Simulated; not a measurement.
# FGeH3O3: reading failed and doubtful runs

Aim: try 3 inputs for FGeH3O3 as typed, read how each ends, and find what has to change.

Method: the settings change from run to run; program: unnamed code, Gaussian basis.

**1. The relaxed structure**

The geometry comes from an earlier relaxation with PBE0-D4 in a triple-zeta def2 set; it is a stationary point, not always the lowest conformer.

SMILES `[OH][Ge]([OH])([OH])[F]`, 8 atoms, charge 0, spin multiplicity 1.

Atoms are counted from 1 here; the program's logs count them from 0.

Bond lengths: O1–Ge2 1.743 Å, O1–H6 0.961 Å, Ge2–O3 1.743 Å, Ge2–O4 1.753 Å, Ge2–F5 1.719 Å, O3–H7 0.961 Å, O4–H8 0.961 Å. Angles: Ge2–O1–H6 112.7°, O1–Ge2–O3 104.6°, O1–Ge2–O4 114.3°, O1–Ge2–F5 110.7°, O3–Ge2–O4 114.2°, O3–Ge2–F5 110.8°, O4–Ge2–F5 102.4°, Ge2–O3–H7 112.7°, Ge2–O4–H8 112.5°.

**2. Try 1**

in.yaml

```yaml
crystal:
  periodic: [false, false, false]
  atoms:
    - {symbol: O, position_ang: [-0.933515, 1.332406, 0.861054]}
    - {symbol: Ge, position_ang: [-0.064949, 0.145205, -0.266253]}
    - {symbol: O, position_ang: [1.719589, -0.023916, 0.868414]}
    - {symbol: O, position_ang: [-0.587928, -1.352055, -0.595831]}
    - {symbol: F, position_ang: [0.414766, 1.011676, -1.704358]}
    - {symbol: H, position_ang: [-1.720438, 1.248450, 0.493748]}
    - {symbol: H, position_ang: [2.298939, -0.437164, 0.315062]}
    - {symbol: H, position_ang: [-0.986019, -1.961200, -0.080069]}
basis:
  gaussian: {orbitals: cc-pVDZ}
hamiltonian: {xc: {name: r2SCAN50}}
relax: {f_tol: 0.0001, max_steps: 1}
output: {forces: true}
```

On the command line:

```bash
$ dft run in.yaml --threads 4 --pin off --events-out ev --progress --plain --max-ram 10444MiB
```

The log of the run:

```text
Functional definition: r2SCAN50
  name "r2SCAN50"
  cite "Bursch, Neugebauer, Ehlert & Grimme, J. Chem. Phys. 156, 134105 (2022) doi:10.1063/5.0086040"
  cite "Furness, Kaplan, Ning, Perdew & Sun, J. Phys. Chem. Lett. 11, 8208 (2020) doi:10.1021/acs.jpclett.0c02405"
  cite "Furness, Kaplan, Ning, Perdew & Sun, J. Phys. Chem. Lett. 11, 9248 (2020) doi:10.1021/acs.jpclett.0c03077"
  parent r2scan
  parameter a = 0.5
  parameter k0 = 0.174
  parameter k1 = 0.065
  parameter a1 = 4.9479
  exchange = (1 - a)*r2scan_x(k0 = k0, k1 = k1, a1 = a1) + a*exact_x
  correlation = r2scan_c
1051 factors; integrals over basis functions are off by at most 3.3e-4 eV
mean field evaluation 1: about -65408.5078 eV, gradient 7.0e1 eV
mean field evaluation 2: about -65405.2732 eV, gradient 8.2e1 eV
mean field evaluation 4: about -65417.1209 eV, gradient 2.9e0 eV
mean field evaluation 8: about -65417.1831 eV, gradient 1.6e-1 eV
mean field evaluation 16: about -65417.1832 eV, gradient 4.9e-5 eV
mean field -65417.18319601 eV, -2404.0371410938 hartree, gradient 4.9e-5 eV, S^2 0.000000; 0 other end points of the search recorded, 0 dependent functions left out
the calculation of the forces begins
reference -65417.18320131 eV, -2404.0371412888 hartree; 34, 34 occupied and 64, 64 virtual orbitals, 1051 factors
relax step   1: F+E_penalty+E_count = -65417.18319601 eV  Δ(F+E_penalty+E_count) = +0.000e0 eV  max|allowed force component| = 6.458e0 eV/Å  Δτ_max = 0.0000 Å  (28 SCF iters, accepted)
Error: geometry relaxation did not converge after 1 steps: max|allowed force component| = 6.46e0 eV/Å (threshold 1.0e-4). Raise `relax.max_steps` over both its present limit and 1, loosen `relax.f_tol`, or start from a geometry closer to equilibrium. Where this run's directory can be resumed (`checkpoint.write`), a resume goes on for up to `relax.max_steps` more
```

It took 2.8 s on 4 threads of Arm Neoverse V1, shared host.

Diagnosis: It stopped unconverged. The relaxation is allowed too few steps for its threshold. The start was also shaken off the relaxed geometry, so there is far to go. Its coordinates are also moved off the relaxed structure. Cure: raise relax.max_steps.

**3. Try 2**

in.yaml

```yaml
crystal:
  periodic: [false, false, false]
  atoms:
    - {symbol: O, position_ang: [-1.032881, 1.226798, 0.698180]}
    - {symbol: Ge, position_ang: [0.056718, 0.093233, -0.229859]}
    - {symbol: O, position_ang: [1.556963, 0.099465, 0.832135]}
    - {symbol: O, position_ang: [-0.543876, -1.444027, -0.605354]}
    - {symbol: F, position_ang: [0.448217, 0.798234, -1.655031]}
    - {symbol: H, position_ang: [-1.798703, 1.282583, 0.307879]}
    - {symbol: H, position_ang: [2.218104, -0.536737, 0.377612]}
    - {symbol: H, position_ang: [-0.707612, -1.756708, 0.086796]}
basis:
  gaussian: {orbitals: STO-3G}
hamiltonian: {xc: {name: HF}}
correlation: {active_space: {window: {electrons: 3, orbitals: 2}}}
scf: {lower_state_search: light}
```

Launched as before.

The log of the run:

```text
Functional definition: HF
  name "HF"
  cite "Fock, Z. Phys. 61, 126 (1930) doi:10.1007/BF01340294"
  parent pbe
  exchange = exact_x
  correlation = 0
519 factors; integrals over basis functions are off by at most 3.3e-5 eV
mean field evaluation 1: about -64568.3640 eV, gradient 3.3e1 eV
mean field evaluation 2: about -64568.4623 eV, gradient 3.3e1 eV
mean field evaluation 4: about -64572.5371 eV, gradient 1.8e0 eV
mean field evaluation 8: about -64572.5516 eV, gradient 3.8e-2 eV
mean field -64572.55155918 eV, -2372.9975009524 hartree, gradient 2.0e-6 eV, S^2 0.000000; 0 other end points of the search recorded, 0 dependent functions left out
reference -64572.55155918 eV, -2372.9975009524 hartree; 34, 34 occupied and 7, 7 virtual orbitals, 519 factors
Error: 3 electrons in 2 orbitals form no window around the highest filled level of the reference
```

Run time: 0.15 s. Hardware: 4 threads of Arm Neoverse V1, shared host.

**Diagnosis.** It ended in an error. The active space doesn't fit the electrons. Its coordinates are also moved off the relaxed structure. Cure: choose a window whose electrons and orbitals fit the reference.

**4. Try 3**

in.yaml

```yaml
crystal:
  periodic: [true, true, true]
  atoms:
    - {symbol: O, position_ang: [-0.947433, 1.202146, 0.774527]}
    - {symbol: Ge, position_ang: [0.092398, 0.161792, -0.161173]}
    - {symbol: O, position_ang: [1.552495, 0.036674, 0.782915]}
    - {symbol: O, position_ang: [-0.622628, -1.381224, -0.586520]}
    - {symbol: F, position_ang: [0.417410, 0.853523, -1.700843]}
    - {symbol: H, position_ang: [-1.753280, 1.437762, 0.307566]}
    - {symbol: H, position_ang: [2.235385, -0.476078, 0.342789]}
    - {symbol: H, position_ang: [-0.882245, -1.891796, 0.185038]}
basis:
  gaussian: {orbitals: aug-pcseg-2, fitting: {mean_field: def2-universal-jkfit}}
hamiltonian: {xc: {name: SVWN5}}
output: {forces: true}
```

Launched as before.

The log of the run:

```text
Error: YAML parse error: error: line 2 column 3: crystal: missing field `lattice` (a structure is typed as `lattice` and `atoms`, a molecule's as `atoms` in Å alone, or read from a run's directory, `checkpoint`)
 --> <input>:2:3
  |
1 | crystal:
2 |   periodic: [true, true, true]
  |   ^ crystal: missing field `lattice` (a structure is typed as `lattice` and `atoms`, a molecule's as `atoms` in Å alone, or read from a run's directory, `checkpoint`)
3 |   atoms:
4 |     - {symbol: O, position_ang: [-0.947433, 1.202146, 0.774527]}
  |
```

It took 0.05 s on 4 threads of Arm Neoverse V1, shared host.

Diagnosis: Refused before any calculation. The molecule is marked periodic without a cell. Cure: set periodic to false, or give a lattice.

**5. How the tries ended**

| try | level | ended | cause | time |
| --- | --- | --- | --- | --- |
| 1 | r2SCAN50/cc-pVDZ | not converged | the relaxation is allowed too few steps for its threshold | 2.8 s |
| 2 | HF/STO-3G | stopped by an error | the active space doesn't fit the electrons | 0.15 s |
| 3 | SVWN5/aug-pcseg-2 | refused | the molecule is marked periodic without a cell | 0.05 s |

In words: 1 not converged, 1 stopped by an error, 1 refused. A refusal costs next to no computing time.
